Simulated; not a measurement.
ScZn, 2 atoms in the cell. Symmetry: Pm-3m, No. 221, cubic system. The conventional cell has a = 3.110 Å, b = 3.110 Å, c = 3.110 Å, α = 90.00°, β = 90.00°, γ = 90.00°. Zn (site symmetry m-3m) has 8 Sc at 2.69 Å as nearest neighbours. Around Sc (site symmetry m-3m) lie 8 Zn at 2.69 Å.  The cell isn't the ideal one: volume scaled by 0.8.

```yaml
Program: an electronic-structure code
Task: phonons
Functional: PBEsol
Potentials_or_basis: built-in PAW
Cutoff: 420 eV
Density_cutoff: 1680 eV
k_mesh: 6 × 6 × 6
Occupations: fermi-dirac, width 0.025 eV
Spin: no spin polarisation
Driver: chain
q_mesh: 2 × 2 × 2
Path: "[[\"G\", \"X\", \"M\", \"G\", \"R\", \"X\"], [\"M\", \"R\"]]"
Points_for_each_segment_of_the_path: 8
```

Potentials or basis: built-in PAW.

Launch:

```bash
$ python run.py
```

Hardware: 2 threads of Arm Neoverse V2, on a shared host.

How long does it take, and how much memory?

Wall time 16 s on 2 threads of Arm Neoverse V2, on a shared host, peak memory 0.59 GiB. Counts: scf iterations 9, plane waves 619, k points 20, bands 16, engine runs 1.
